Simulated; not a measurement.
**BaTaS3: one candidate structure**

Where does BaTaS3 go from the start given, structure reported for this formula (P6_3/mmc, No. 194)?

Program: an electronic-structure code. Level of theory: DFT r2SCAN, scalar-relativistic, plane waves, PAW. These are calculated values, not measurements.

1 further run of the same task is left out (set aside as unsound or not needed).

**1. The structure to begin with**

It takes space group P6_3/mmc (No. 194, hexagonal). Conventional cell: a = 6.846 Å, b = 6.846 Å, c = 5.744 Å, α = 90.00°, β = 90.00°, γ = 120.00°. Ba (site symmetry -6m2) has 12 S at 3.42 to 3.47 Å in its first shell of neighbours. Ta (site symmetry -3m) has 6 S at 2.46 Å in its first shell of neighbours. Around S (site symmetry mm2) lie 2 Ta at 2.46 Å and 4 Ba at 3.42 to 3.47 Å.

Structure file:

```cif
data_structure
_symmetry_space_group_name_H-M 'P6_3/mmc'
_symmetry_Int_Tables_number 194
_cell_length_a 6.8460
_cell_length_b 6.8460
_cell_length_c 5.7440
_cell_angle_alpha 90.000
_cell_angle_beta 90.000
_cell_angle_gamma 120.000
_cell_volume 233.14
loop_
_atom_site_label
_atom_site_type_symbol
_atom_site_symmetry_multiplicity
_atom_site_Wyckoff_symbol
_atom_site_fract_x
_atom_site_fract_y
_atom_site_fract_z
_atom_site_occupancy
Ba1 Ba 2 d 0.33333 0.66667 0.75000 1
Ta1 Ta 2 a 0.00000 0.00000 0.00000 1
S1 S 6 h 0.16860 0.33720 0.25000 1
```

**2. Probe: one point at the start**

Contents of input.yaml:

```yaml
crystal:
  lattice:
    - [6.8460000371, 0.0, 0.0]
    - [-3.4230000186, 5.9288099464, 0.0]
    - [0.0, 0.0, 5.744]
  atoms:
    - { symbol: Ba, position: [0.3333333333, 0.6666666667, 0.75] }
    - { symbol: Ba, position: [0.6666666667, 0.3333333333, 0.25] }
    - { symbol: Ta, position: [0.0, 0.0, 0.0] }
    - { symbol: Ta, position: [0.0, 0.0, 0.5] }
    - { symbol: S, position: [0.1686, 0.3372, 0.25] }
    - { symbol: S, position: [0.8314, 0.1686, 0.75] }
    - { symbol: S, position: [0.6628, 0.8314, 0.25] }
    - { symbol: S, position: [0.8314, 0.6628, 0.75] }
    - { symbol: S, position: [0.1686, 0.8314, 0.25] }
    - { symbol: S, position: [0.3372, 0.1686, 0.75] }
basis:
  ecutwfc: 500
kpoints:
  mp_grid: { grid: [3, 3, 4] }
hamiltonian:
  xc: r2scan
scf:
  occupations: { method: gaussian, width: 0.1 }
  lower_state_search: "off"
output:
  forces: true
  stress: true
  eigenvalues: true
```

On the command line:

```console
$ dft run input.yaml --threads 1 --pin off --max-ram 2560MiB --backend cpu --events-out ev --progress --plain --runs-dir out
```

The program printed (excerpt; [...] marks lines left out):

```text
Warning: RAYON_NUM_THREADS=1 ignored (pool sized by the plan → 1); use --threads N
[...]
Pseudopotentials: kind: paw
Pseudopotential: Ba, paw, valence charge 10, recommended cutoff 500 eV (meta_gga), Ba.paw
Pseudopotential: Ta, paw, valence charge 13, recommended cutoff 500 eV (meta_gga), Ta.paw
Pseudopotential: S, paw, valence charge 6, recommended cutoff 500 eV (meta_gga), S.paw
Functional definition: r2SCAN
[...]
Crystal: 10 atoms, lattice volume = 233.141 Å³
Basis set: ecut = 500 eV, 5889 PW (Γ), exchange–correlation on 200×200×180 points (64 copies of the dense FFT grid, shifted against one another)
Bands: 51, of which v1, the nominal top of the filled ones, is band 41 counted from 1 (40 counted from 0)
[...]
Entropy (-TS):   -0.018426 eV (-1.843 meV/atom)
Fermi energy:    10.352832 eV
[...]
--- Forces (eV/Å), atoms counted from 1 ---
  atom   1  Ba     0.00000000    -0.00000000     0.00000000
  atom   2  Ba    -0.00000000     0.00000000     0.00000000
  atom   3  Ta    -0.00000000    -0.00000000    -0.00000000
  atom   4  Ta    -0.00000000    -0.00000000     0.00000000
  atom   5  S     -0.00000000     0.41415602     0.00000000
  atom   6  S     -0.35866964     0.20707801     0.00000000
  atom   7  S     -0.35866964    -0.20707801     0.00000000
  atom   8  S      0.00000000    -0.41415602     0.00000000
[...]
--- Stress (GPa, compression-positive) ---
        2.445748      -0.000000       0.000000
       -0.000000       2.445748       0.000000
        0.000000       0.000000       0.337103
  P = ⅓ Tr σ = 1.7429 GPa (17.429 kbar)
--- Band table (eV; the first three rows and the last of 9) ---
[...]
```

Wall time 23 s (1 thread of Arm Neoverse V1, shared host); peak memory 0.96 GiB.

From the probe: pressure 1.7 GPa, largest force 0.41 eV/Å, gap on this mesh none (metal). With stress or forces this large, a rough relaxation on a coarse mesh goes ahead of the careful one.

**3. A loose first relaxation**

input.yaml: that of step 2 with these lines changed.

```diff
@@ -29 +29,6 @@
   eigenvalues: true
+relax:
+  adjacent_minimum: "off"
+  f_tol: 0.04
+  max_steps: 70
+  cell: { stress_tol: 0.4 }
```

On the command line:

```console
$ dft run input.yaml --threads 1 --pin off --max-ram 2560MiB --backend cpu --events-out ev --progress --plain --runs-dir out
```

The program printed:

```text
Warning: RAYON_NUM_THREADS=1 ignored (pool sized by the plan → 1); use --threads N
Engine: dft, aarch64-unknown-linux-gnu
[... 5 set-up lines as earlier in the session ...]
  parameter k0 = 0.174
  parameter k1 = 0.065
  parameter a1 = 4.9479
  exchange = r2scan_x(k0 = k0, k1 = k1, a1 = a1)
  correlation = r2scan_c
Crystal: 10 atoms, lattice volume = 233.141 Å³
Basis set: ecut = 500 eV, 5889 PW (Γ), exchange–correlation on 200×200×180 points (64 copies of the dense FFT grid, shifted against one another)
Bands: 51, of which v1, the nominal top of the filled ones, is band 41 counted from 1 (40 counted from 0)
Symmetry: 24 space group operations
Space group: P63/mmc (ITA 194), of the structure as read, at distance tolerance 6.2e-5 Å
k-points: 9 of 36
Non-local potential: Ba, projectors of the file, l = 0: 3, l = 1: 2, l = 2: 2, l = 3: 2
Non-local potential: Ta, projectors of the file, l = 0: 3, l = 1: 2, l = 2: 2, l = 3: 1
Non-local potential: S, projectors of the file, l = 0: 2, l = 1: 2, l = 2: 2
PAW form: soft (Blöchl's): semilocal exchange-correlation on the pseudo side does not see the compensation charge
PAW frozen core: Ba, regenerated for the run's functional (the file was generated under x = pbe(κ = 0.804, μ = 0.2195149727645171), c = pbe(β = 0.06672455060314922))
PAW frozen core: Ta, regenerated for the run's functional (the file was generated under x = pbe(κ = 0.804, μ = 0.2195149727645171), c = pbe(β = 0.06672455060314922))
PAW frozen core: S, regenerated for the run's functional (the file was generated under x = pbe(κ = 0.804, μ = 0.2195149727645171), c = pbe(β = 0.06672455060314922))
PAW one-centre angular grid: Ba, 302 points (default); XC on 160 Gauss nodes
PAW one-centre angular grid: Ta, 590 points (default); XC on 160 Gauss nodes
PAW one-centre angular grid: S, 302 points (default); XC on 160 Gauss nodes
Initial density: superposition of atomic densities (neutral atoms: chi_scale 0, normalization atom), corrected by the library's trained network
Initial wavefunctions: pseudopotential atomic-orbital guess
Functional: x = r2scan, c = r2scan; τ floored in thin density (d = 2e-4 eV/Å³)
SCF iter   1: F=-37269.889575 eV  HF=-37269.763970 eV  |F-HF|=1.26e-1  |Δ(HF+E_count)|=         —  Δρ=5.37e-3  dr2=7.81e-2  dr2_τ=1.14e-1  ethr=1.77e-3  ⟨swp⟩=9.3  Hψ=2295  notcnv=0
preconditioner: auto → Resta (q_TF=auto, 2.292 Å⁻¹)  ε∞=4.6  [insulator: Δε(μ)=0.141 eV  Ē_g=10.043 eV  σ=0.100 eV  W_gap=0.68  n_scr=46 (ndim 8)  ℏωp=19.1 eV  f_vac=0.000  D(μ)=3.51/eV (n_scr^D=20)  ε∞_Penn≈4.6]
SCF iter   2: F=-37269.924184 eV  HF=-37269.929095 eV  |F-HF|=4.91e-3  |Δ(HF+E_count)|=   1.65e-1  Δρ=3.12e-3  dr2=1.77e-2  dr2_τ=1.60e-3  ethr=9.52e-5  ⟨swp⟩=2.0  Hψ=894  notcnv=0  defer=36
SCF iter   3: F=-37269.927940 eV  HF=-37269.928044 eV  |F-HF|=1.05e-4  |Δ(HF+E_count)|=   1.05e-3  Δρ=6.06e-4  dr2=8.33e-4  dr2_τ=1.47e-4  ethr=2.16e-5  ⟨swp⟩=2.2  Hψ=793  notcnv=0  defer=36
SCF iter   4: F=-37269.928105 eV  HF=-37269.928113 eV  |F-HF|=8.98e-6  |Δ(HF+E_count)|=   6.91e-5  Δρ=1.40e-4  dr2=5.67e-5  dr2_τ=4.43e-6  ethr=1.02e-6  ⟨swp⟩=2.0  Hψ=712  notcnv=0  defer=36
SCF iter   5: F=-37269.928046 eV  HF=-37269.928057 eV  |F-HF|=1.05e-5  |Δ(HF+E_count)|=   5.68e-5  Δρ=4.83e-5  dr2=1.52e-5  dr2_τ=9.63e-7  ethr=6.92e-8  ⟨swp⟩=2.0  Hψ=709  notcnv=0  defer=36
SCF iter   6: F=-37269.928056 eV  HF=-37269.928056 eV  |F-HF|=1.60e-7  |Δ(HF+E_count)|=   1.07e-6  Δρ=9.66e-6  dr2=1.98e-7  dr2_τ=1.47e-8  ethr=1.86e-8  ⟨swp⟩=2.0  Hψ=594  notcnv=0  defer=36
SCF iter   7: F=-37269.928056 eV  HF=-37269.928056 eV  |F-HF|=4.73e-9  |Δ(HF+E_count)|=   2.13e-7  Δρ=1.98e-6  dr2=1.28e-8  dr2_τ=1.19e-9  ethr=1.22e-10  ⟨swp⟩=12.8  Hψ=2390  notcnv=0
SCF 1 converged in 7 iterations: F = -37269.928056 eV  dr2 = 1.28e-8
relax step   1: F+E_penalty+E_count = -37269.92805584 eV  Δ(F+E_penalty+E_count) = +0.000e0 eV  max|allowed force component| = 4.142e-1 eV/Å  Δτ_max = 0.0000 Å  P = +1.743 GPa  Ω = 233.141 Å³  (7 SCF iters, dr2 threshold 1.00e-7 eV, accepted)
Crystal: 10 atoms, lattice volume = 236.591 Å³
Basis set: ecut = 500 eV, 6033 PW (Γ), exchange–correlation on 200×200×180 points (64 copies of the dense FFT grid, shifted against one another)
Initial density: handed on by an earlier stage of this run
Initial wavefunctions: those handed on with the density
iter 1 solved again at ethr=3.47e-5 eV; its pass at ethr=3.10e-3 eV (dr2=2.84e-2 eV) is discarded
SCF iter   1: F=-37269.937972 eV  HF=-37269.919849 eV  |F-HF|=1.81e-2  |Δ(HF+E_count)|=         —  Δρ=2.42e-3  dr2=2.82e-2  dr2_τ=4.29e-2  ethr=3.47e-5  ⟨swp⟩=1.4  Hψ=2557  notcnv=0
preconditioner: auto → Resta (q_TF=auto, 2.287 Å⁻¹)  ε∞=4.7  [insulator: Δε(μ)=0.182 eV  Ē_g=9.931 eV  σ=0.100 eV  W_gap=0.80  n_scr=46 (ndim 8)  ℏωp=19.0 eV  f_vac=0.000  D(μ)=2.91/eV (n_scr^D=8)  ε∞_Penn≈4.7]
SCF iter   2: F=-37269.956379 eV  HF=-37269.957625 eV  |F-HF|=1.25e-3  |Δ(HF+E_count)|=   3.78e-2  Δρ=1.16e-3  dr2=3.79e-3  dr2_τ=6.78e-4  ethr=3.44e-5  ⟨swp⟩=2.8  Hψ=857  notcnv=0
SCF iter   3: F=-37269.957512 eV  HF=-37269.957404 eV  |F-HF|=1.08e-4  |Δ(HF+E_count)|=   2.20e-4  Δρ=6.40e-4  dr2=9.13e-4  dr2_τ=5.92e-5  ethr=4.62e-6  ⟨swp⟩=2.1  Hψ=647  notcnv=0
SCF iter   4: F=-37269.957559 eV  HF=-37269.957530 eV  |F-HF|=2.87e-5  |Δ(HF+E_count)|=   1.26e-4  Δρ=1.66e-4  dr2=6.91e-5  dr2_τ=2.22e-6  ethr=1.11e-6  ⟨swp⟩=2.2  Hψ=742  notcnv=0
SCF iter   5: F=-37269.957572 eV  HF=-37269.957571 eV  |F-HF|=1.09e-6  |Δ(HF+E_count)|=   4.03e-5  Δρ=3.12e-5  dr2=3.07e-6  dr2_τ=1.35e-7  ethr=8.43e-8  ⟨swp⟩=2.1  Hψ=719  notcnv=0
SCF iter   6: F=-37269.957573 eV  HF=-37269.957573 eV  |F-HF|=5.21e-8  |Δ(HF+E_count)|=   2.03e-6  Δρ=6.14e-6  dr2=8.47e-8  dr2_τ=4.72e-9  ethr=1.22e-9  ⟨swp⟩=8.4  Hψ=2241  notcnv=0
SCF 2 converged in 6 iterations: F = -37269.957573 eV  dr2 = 8.47e-8
relax step   2: F+E_penalty+E_count = -37269.95757270 eV  Δ(F+E_penalty+E_count) = -2.952e-2 eV  max|allowed force component| = 2.628e-1 eV/Å  Δτ_max = 0.0237 Å  P = -0.589 GPa  Ω = 236.591 Å³  energy of the carried Pulay correction = -4.232e-4 eV  (6 SCF iters, dr2 threshold 1.00e-6 eV, accepted)
Crystal: 10 atoms, lattice volume = 236.718 Å³
Basis set: ecut = 500 eV, 6045 PW (Γ), exchange–correlation on 200×200×180 points (64 copies of the dense FFT grid, shifted against one another)
iter 1 solved again at ethr=3.41e-6 eV; its pass at ethr=3.10e-3 eV (dr2=2.80e-3 eV) is discarded
SCF iter   1: F=-37269.975625 eV  HF=-37269.973175 eV  |F-HF|=2.45e-3  |Δ(HF+E_count)|=         —  Δρ=9.53e-4  dr2=2.80e-3  dr2_τ=6.94e-3  ethr=3.41e-6  ⟨swp⟩=2.0  Hψ=2583  notcnv=0
preconditioner: auto → Resta (q_TF=auto, 2.286 Å⁻¹)  ε∞=4.7  [insulator: Δε(μ)=0.159 eV  Ē_g=9.937 eV  σ=0.100 eV  W_gap=0.74  n_scr=46 (ndim 8)  ℏωp=19.0 eV  f_vac=0.000  D(μ)=3.43/eV (n_scr^D=20)  ε∞_Penn≈4.7]
SCF iter   2: F=-37269.976989 eV  HF=-37269.977034 eV  |F-HF|=4.57e-5  |Δ(HF+E_count)|=   3.86e-3  Δρ=4.68e-4  dr2=4.71e-4  dr2_τ=4.42e-5  ethr=3.41e-6  ⟨swp⟩=2.0  Hψ=839  notcnv=0
SCF iter   3: F=-37269.976940 eV  HF=-37269.976969 eV  |F-HF|=2.85e-5  |Δ(HF+E_count)|=   6.54e-5  Δρ=1.99e-4  dr2=1.25e-4  dr2_τ=1.52e-5  ethr=5.74e-7  ⟨swp⟩=2.0  Hψ=621  notcnv=0
SCF iter   4: F=-37269.976987 eV  HF=-37269.976982 eV  |F-HF|=4.20e-6  |Δ(HF+E_count)|=   1.34e-5  Δρ=4.96e-5  dr2=5.98e-6  dr2_τ=3.48e-7  ethr=1.52e-7  ⟨swp⟩=2.4  Hψ=661  notcnv=0
SCF iter   5: F=-37269.976988 eV  HF=-37269.976987 eV  |F-HF|=1.69e-7  |Δ(HF+E_count)|=   5.02e-6  Δρ=1.32e-5  dr2=3.51e-7  dr2_τ=4.80e-8  ethr=1.22e-9  ⟨swp⟩=8.8  Hψ=2320  notcnv=0
SCF 3 converged in 5 iterations: F = -37269.976988 eV  dr2 = 3.51e-7
relax step   3: F+E_penalty+E_count = -37269.97698759 eV  Δ(F+E_penalty+E_count) = -1.941e-2 eV  max|allowed force component| = 7.750e-4 eV/Å  Δτ_max = 0.0138 Å  P = -0.053 GPa  Ω = 236.718 Å³  energy of the carried Pulay correction = -4.386e-4 eV  (5 SCF iters, dr2 threshold 1.00e-6 eV, accepted)
Basis set: ecut = 500 eV, 6045 PW (Γ), exchange–correlation on 216×216×180 points (64 copies of the dense FFT grid, shifted against one another)
Initial wavefunctions: pseudopotential atomic-orbital guess (no wavefunctions were taken with the density)
iter 1 solved again at ethr=6.67e-7 eV; its pass at ethr=3.10e-3 eV (dr2=5.47e-4 eV) is discarded
SCF iter   1: F=-37269.977499 eV  HF=-37269.977474 eV  |F-HF|=2.54e-5  |Δ(HF+E_count)|=         —  Δρ=4.52e-5  dr2=5.01e-7  dr2_τ=8.88e-7  ethr=6.67e-7  ⟨swp⟩=3.1  Hψ=3379  notcnv=0
eigensolver tolerance schedule: the retry pair's looser diagonalisation over-reported the residual by 1091.26 of it (diagonalisation noise at 0.31 of the residual, at the tolerance the schedule requests for it); recorded, not acted on — ethr = c·dr2/N_el stays at c = 1.0e-1
preconditioner: auto → Resta (q_TF=auto, 2.286 Å⁻¹)  ε∞=4.7  [insulator: Δε(μ)=0.158 eV  Ē_g=9.943 eV  σ=0.100 eV  W_gap=0.74  n_scr=46 (ndim 8)  ℏωp=19.0 eV  f_vac=0.000  D(μ)=3.36/eV (n_scr^D=20)  ε∞_Penn≈4.7]
SCF iter   2: F=-37269.977423 eV  HF=-37269.977418 eV  |F-HF|=5.04e-6  |Δ(HF+E_count)|=   5.62e-5  Δρ=2.34e-5  dr2=1.80e-7  dr2_τ=3.86e-7  ethr=6.10e-10  ⟨swp⟩=2.7  Hψ=878  notcnv=0
SCF iter   3: F=-37269.977423 eV  HF=-37269.977423 eV  |F-HF|=1.23e-8  |Δ(HF+E_count)|=   5.06e-6  Δρ=1.95e-6  dr2=9.80e-9  dr2_τ=3.14e-9  ethr=2.19e-10  ⟨swp⟩=2.0  Hψ=741  notcnv=0
SCF iter   4: F=-37269.977423 eV  HF=-37269.977423 eV  |F-HF|=1.17e-8  |Δ(HF+E_count)|=   3.41e-9  Δρ=1.22e-6  dr2=1.66e-9  dr2_τ=9.86e-10  ethr=7.80e-12  ⟨swp⟩=9.3  Hψ=2032  notcnv=0
SCF 4 converged in 4 iterations: F = -37269.977423 eV  dr2 = 1.66e-9
relax step   4: F+E_penalty+E_count = -37269.97742291 eV  Δ(F+E_penalty+E_count) = -4.353e-4 eV  max|allowed force component| = 7.840e-4 eV/Å  Δτ_max = 0.0000 Å  P = -0.052 GPa  Ω = 236.718 Å³  stress off target by 5.23e-2 GPa  SCF on the basis re-selected at this cell (its energy is not comparable with the rows above)  (4 SCF iters)
basis re-selected at this cell: Δ(F+E_penalty+E_count) = -4.353e-4 eV, ΔP = +0.001 GPa vs the last step (what re-selecting the basis moved, of the pressure what is left beyond the Pulay correction that the steps carried, after the strain that the cell walked since its last selection, with what the two solves' SCF thresholds leave and, on support functions, any second-order correction that the steps lacked; it is no measure of the basis error at this ecutwfc). The dense FFT grid was sized anew with the basis: this SCF ran on 54×54×45 points, the steps before it on 50×50×45, so part of this shift can come from that change (see relax.cell in the input reference). This SCF's stress stands 5.23e-2 GPa from its target on what of the cell is left free (relax.cell.stress_tol is 4.00e-1 GPa) and its largest allowed force component is 7.84e-4 eV/Å (relax.f_tol is 4.00e-2 eV/Å): within both
SCF converged after 4 iterations
Free energy (F): -37269.977423 eV
Harris-Foulkes:  -37269.977423 eV  (|F-HF|=1.17e-8)
Internal energy: -37269.960613 eV  (E = F + TS)
E sigma→0 (E₀):  -37269.969018 eV
Entropy (-TS):   -0.016810 eV (-1.681 meV/atom)
Fermi energy:    10.091913 eV
--- Per-component energies (eV) ---
  E_band       = -527.926578
  E_kinetic    = 1713.900404
  E_local      = -3834.297734  (includes V_loc(G=0)·N_el)
  E_nonlocal   = 308.124984
  E_hartree    = 1437.105784
  E_xc         = -1278.449050
  E_vxc        = -1311.663015  (∫ρ·V_xc dr)
  E_paw        = -31005.346020  (= ΣΔE_a)
  E_vpaw       = -341.181086  (= ΣTr[D̂ρ^β])
  E_aug_tail   = 0.000168  (compensation charges beyond the density's cutoff)
  E_vtau       = 62.977798  (kinetic-family band-sum trace: ∫τ·v_τ [+ j·A + Jᵃ·Aᵃ] dr)
  E_ewald      = -4608.968820
  E_core_change = -2.030329  (= ΣΔE_core)
  E_smearing   = -0.016810  (= −TS)
  E_closure    = 0.000000  (closes the sum)
  Σ components = -37269.977423   (vs F -37269.977423, Δ=0.00e0)
--- Forces (eV/Å), atoms counted from 1 ---
  atom   1  Ba    -0.00000000     0.00000000     0.00000000
  atom   2  Ba     0.00000000    -0.00000000     0.00000000
  atom   3  Ta     0.00000000    -0.00000000     0.00000000
  atom   4  Ta    -0.00000000     0.00000000    -0.00000000
  atom   5  S     -0.00000000     0.00078405     0.00000000
  atom   6  S     -0.00067901     0.00039202     0.00000000
  atom   7  S     -0.00067901    -0.00039202     0.00000000
  atom   8  S      0.00000000    -0.00078405     0.00000000
  atom   9  S      0.00067901    -0.00039202     0.00000000
  atom  10  S      0.00067901     0.00039202     0.00000000
  max |Σ_I F_I| component: 3.17e-17 eV/Å
--- Stress (GPa, compression-positive) ---
       -0.051565      -0.000000       0.000000
       -0.000000      -0.051565       0.000000
        0.000000       0.000000      -0.052268
  P = ⅓ Tr σ = -0.0518 GPa (-0.518 kbar)
--- Band table (eV; the first three rows and the last of 9) ---
  k-point 0: bands = ["-61.4234", "-61.3663", "-27.5781", "-27.3681", "-27.3681", "-27.2512", "-27.2512", "-26.6870", "-19.5852", "-19.5701", "-5.2661", "-4.5695", "-4.5695", "-4.4758", "-4.4758", "-4.4448", "-4.3340", "-3.7088", "-3.7088", "-3.6974", "-3.5279", "-3.5279", "2.5874", "3.6072", "4.2391", "4.2391", "4.8027", "5.3620", "5.3620", "5.6709", "5.6709", "5.9872", "5.9872", "6.1599", "6.1599", "7.1452", "7.3169", "7.9473", "8.0625", "8.0625", "8.4873", "9.8698", "9.8698", "10.9909", "10.9909", "11.7833", "11.7833", "12.9938", "13.0335", "13.0552", "13.3619"]
  k-point 1: bands = ["-61.4151", "-61.3747", "-27.4543", "-27.3512", "-27.3512", "-27.2686", "-27.2686", "-26.8247", "-19.5825", "-19.5718", "-5.2154", "-4.7040", "-4.4986", "-4.4986", "-4.4332", "-4.4332", "-4.1810", "-3.7482", "-3.7482", "-3.6431", "-3.6210", "-3.6210", "3.0011", "3.6677", "4.4125", "4.4125", "5.0097", "5.0365", "5.0365", "5.2539", "5.2539", "5.9242", "5.9242", "6.5857", "7.0077", "7.0077", "7.3062", "8.1130", "8.1130", "8.2437", "8.3959", "10.0195", "10.0195", "10.8577", "10.8577", "12.0020", "12.1215", "12.1215", "13.1413", "13.1429", "13.1697"]
  k-point 2: bands = ["-61.3949", "-61.3949", "-27.3101", "-27.3101", "-27.3101", "-27.3101", "-27.1465", "-27.1465", "-19.5766", "-19.5766", "-5.0398", "-5.0398", "-4.3977", "-4.3977", "-4.3977", "-4.3977", "-3.8364", "-3.8364", "-3.7624", "-3.7624", "-3.7624", "-3.7624", "3.7191", "3.7191", "4.7204", "4.7204", "4.7204", "4.7204", "5.3646", "5.3646", "5.3646", "5.3646", "5.3766", "5.3766", "7.7356", "7.7356", "7.9809", "7.9809", "7.9809", "7.9809", "9.9813", "9.9813", "10.3890", "10.3890", "10.3890", "10.3890", "12.5349", "12.5349", "12.5349", "12.5349", "13.2791"]
  k-point 8: bands = ["-61.3949", "-61.3949", "-27.3101", "-27.3101", "-27.3101", "-27.3101", "-27.1465", "-27.1465", "-19.5763", "-19.5763", "-5.0301", "-5.0301", "-4.8164", "-4.8164", "-4.3278", "-4.3278", "-3.7613", "-3.7613", "-3.7483", "-3.7483", "-3.3915", "-3.3915", "4.2323", "4.2323", "4.5604", "4.5604", "4.6123", "4.6123", "4.8433", "4.8433", "5.6286", "5.6286", "5.7046", "5.7046", "6.7523", "6.7523", "7.0543", "7.0543", "7.4784", "7.4784", "10.4368", "10.4368", "10.7545", "10.7545", "10.8507", "10.8507", "12.5124", "12.5124", "13.3016", "13.3016", "13.6043"]
--- Relaxed structure (3 steps of the walk, 3 accepted, 1 SCFs on fresh bases) ---
  F+E_penalty+E_count = -37269.97742291 eV   max|allowed force component| = 7.840e-4 eV/Å   (the final SCF, on the basis selected at the relaxed cell)
  cell:  # Å, volume = 236.7181 Å³
    - [6.922507856830626, 2.918985374973287e-11, 0.0]
    - [-3.4612539284405925, 5.995067661898097, 0.0]
    - [0.0, 0.0, 5.703926942705023]
  atoms:
    - { symbol: Ba, position: [0.3333333333333333, 0.6666666666666667, 0.75] }
    - { symbol: Ba, position: [0.6666666666666667, 0.33333333333333337, 0.25] }
    - { symbol: Ta, position: [-1.0527689921921083e-19, -5.851843765083533e-20, 1.1176473679127415e-35] }
    - { symbol: Ta, position: [-1.0527689921921094e-19, -5.851843765083533e-20, 0.5] }
    - { symbol: S, position: [0.16943853901115613, 0.33887707802231226, 0.25] }
    - { symbol: S, position: [0.830561460988844, 0.1694385390111561, 0.75] }
    - { symbol: S, position: [0.6611229219776877, 0.8305614609888439, 0.25] }
    - { symbol: S, position: [0.830561460988844, 0.6611229219776878, 0.75] }
    - { symbol: S, position: [0.16943853901115608, 0.830561460988844, 0.25] }
    - { symbol: S, position: [0.33887707802231226, 0.1694385390111561, 0.75] }
```

It took 86 s on 1 thread of Arm Neoverse V1, shared host; peak memory 1.1 GiB.

Relaxation path:

```csv
step,energy from step 1 (eV/cell),largest force component (eV/Å),pressure (GPa),volume (Å³)
1,0.0000,0.4142,1.74,233.14
2,-0.0295,0.2628,-0.59,236.59
3,-0.0489,0.0008,-0.05,236.72
4,-0.0494,0.0008,-0.05,236.72
```

Step 1 is the start. Step 4 repeats the geometry before it on a plane-wave basis chosen anew for that cell, so its energy need not be comparable with the rows above.

|  | before | after | change |
| --- | --- | --- | --- |
| a (Å) | 6.846 | 6.923 | +1.1 % |
| b (Å) | 6.846 | 6.923 | +1.1 % |
| c (Å) | 5.744 | 5.704 | -0.7 % |
| volume (Å³/atom) | 23.31 | 23.67 | +1.5 % |
| shortest distance (Å) | 2.461 | 2.482 | +0.8 % |
| space group (0.01 Å) | P6_3/mmc | P6_3/mmc | same |

Forces and stress were held to the start's 24 operations: a distortion of lower symmetry was not tested.

(Part 1 of 2 ends here.)
